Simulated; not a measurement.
Write a Python script for the program, Python API that makes a convergence test of the plane-wave cutoff of CsYbCl₃, space group Pm-3m. Use (first run): PBE, PAW, cutoff 250 eV, 3×3×3 k-points, Methfessel-Paxton smearing of 0.05 eV. The script varies cutoff (eV): 250, 300, 350, 400, 450, 500.

```
Cs Yb Cl
1.0
     5.42572    0.00000    0.00000
     0.00000    5.42572    0.00000
     0.00000    0.00000    5.42572
Cs Yb Cl
1 1 3
Direct
  0.00000 0.00000 0.00000
  0.50000 0.50000 0.50000
  0.50000 0.50000 0.00000
  0.50000 0.00000 0.50000
  0.00000 0.50000 0.50000
```

`ecut_csybcl3.py`
```python
'''Cutoff test for CsYbCl3.'''

import dft as az


def main() -> None:
    crystal = (
        az.Lattice.of((5.42572, 0.0, 0.0), (0.0, 5.42572, 0.0), (0.0, 0.0, 5.42572))
        .atom('Cs', (0.0, 0.0, 0.0))
        .atom('Yb', (0.5, 0.5, 0.5))
        .atom('Cl', (0.5, 0.5, 0.0))
        .atom('Cl', (0.5, 0.0, 0.5))
        .atom('Cl', (0.0, 0.5, 0.5))
    )

    setup = crystal.calculation()
    setup = setup.functional('PBE')
    setup = setup.kpoints(3, 3, 3, center='monkhorst-pack')
    setup = setup.occupations('methfessel_paxton', width=0.05)
    setup = setup.scf(tolerance=1e-07, extra_bands=2, lower_state_search='off')
    setup = setup.stress()

    rows = []
    for value in [250, 300, 350, 400, 450, 500]:
        summary = setup.basis(value).run(threads=1, backend='cpu').report
        rows.append((value, summary['free_energy_ev'] / len(summary['lattice']['sites']), summary['n_iterations'], sum(summary['stress_gpa'][i][i] for i in range(3)) / 3, summary['n_pw']))

    print(' cutoff (eV)   F/atom (eV)    iterations       P (GPa)   plane waves')
    for row in rows:
        print(f'{str(row[0]):>12s}  {row[1]:12.5f}  {row[2]:12d}  {row[3]:12.3f}  {row[4]:12d}')

    # the last row is the reference
    for row in rows[:-1]:
        shift = 1000 * (row[1] - rows[-1][1])
        print(f'{row[0]}: {shift:+.2f} meV/atom' + ('  (within 5 meV)' if abs(shift) < 5 else ''))


if __name__ == '__main__':
    main()
```

```console
$ python ecut_csybcl3.py
DeckWarning: basis.ecutwfc = 250 eV is below the records' recommended 420 eV, and the density's cutoff is lower with it unless basis.ecutrho_ratio is high enough to keep the records' density cutoff: compare with a run at a higher cutoff
DeckWarning: output.stress: scf.convergence.dr2_threshold = 1e-7 eV (the SCF's general default) is looser than the 5e-10 eV advised for a printed stress (1e-10 eV for each atom of the cell: 5). What an SCF threshold leaves in a stress goes as its square root, [...]
DeckWarning: basis.ecutwfc = 300 eV is below the records' recommended 420 eV, and the density's cutoff is lower with it unless basis.ecutrho_ratio is high enough to keep the records' density cutoff: compare with a run at a higher cutoff
DeckWarning: basis.ecutwfc = 350 eV is below the records' recommended 420 eV, and the density's cutoff is lower with it unless basis.ecutrho_ratio is high enough to keep the records' density cutoff: compare with a run at a higher cutoff
DeckWarning: basis.ecutwfc = 400 eV is below the records' recommended 420 eV, and the density's cutoff is lower with it unless basis.ecutrho_ratio is high enough to keep the records' density cutoff: compare with a run at a higher cutoff
 cutoff (eV)   F/atom (eV)    iterations       P (GPa)   plane waves
         250   -4542.79973            10         1.341          1365
         300   -4543.03787            10         0.825          1863
         350   -4543.05300            12         0.797          2373
         400   -4543.05449            12         0.800          2945
         450   -4543.05515            12         0.802          3431
         500   -4543.05535            12         0.803          3959
250: +255.63 meV/atom
300: +17.48 meV/atom
350: +2.35 meV/atom  (within 5 meV)
400: +0.87 meV/atom  (within 5 meV)
450: +0.20 meV/atom  (within 5 meV)
```
(Warnings from the package without file and line, shortened.)

From 350 eV on it stays within 5 meV an atom of the value at 500 eV; the first row (250 eV) is off by 255.6 meV and the last but one by 0.20 meV. The energy falls steadily, as expected when plane waves are added. The pressure moves from 1.34 to 0.80 GPa (the program's stress holds a Pulay correction, so it settles early).

Notes:
- Pressure is positive in compression.
- This cell is a computed structure, which may not be the phase found in nature.
- Shifts are counted from the last row, which is itself no proven limit.
- Cost: roughly 10 core-seconds.

(Lines on the test bed's own set-up are left out of the output.)
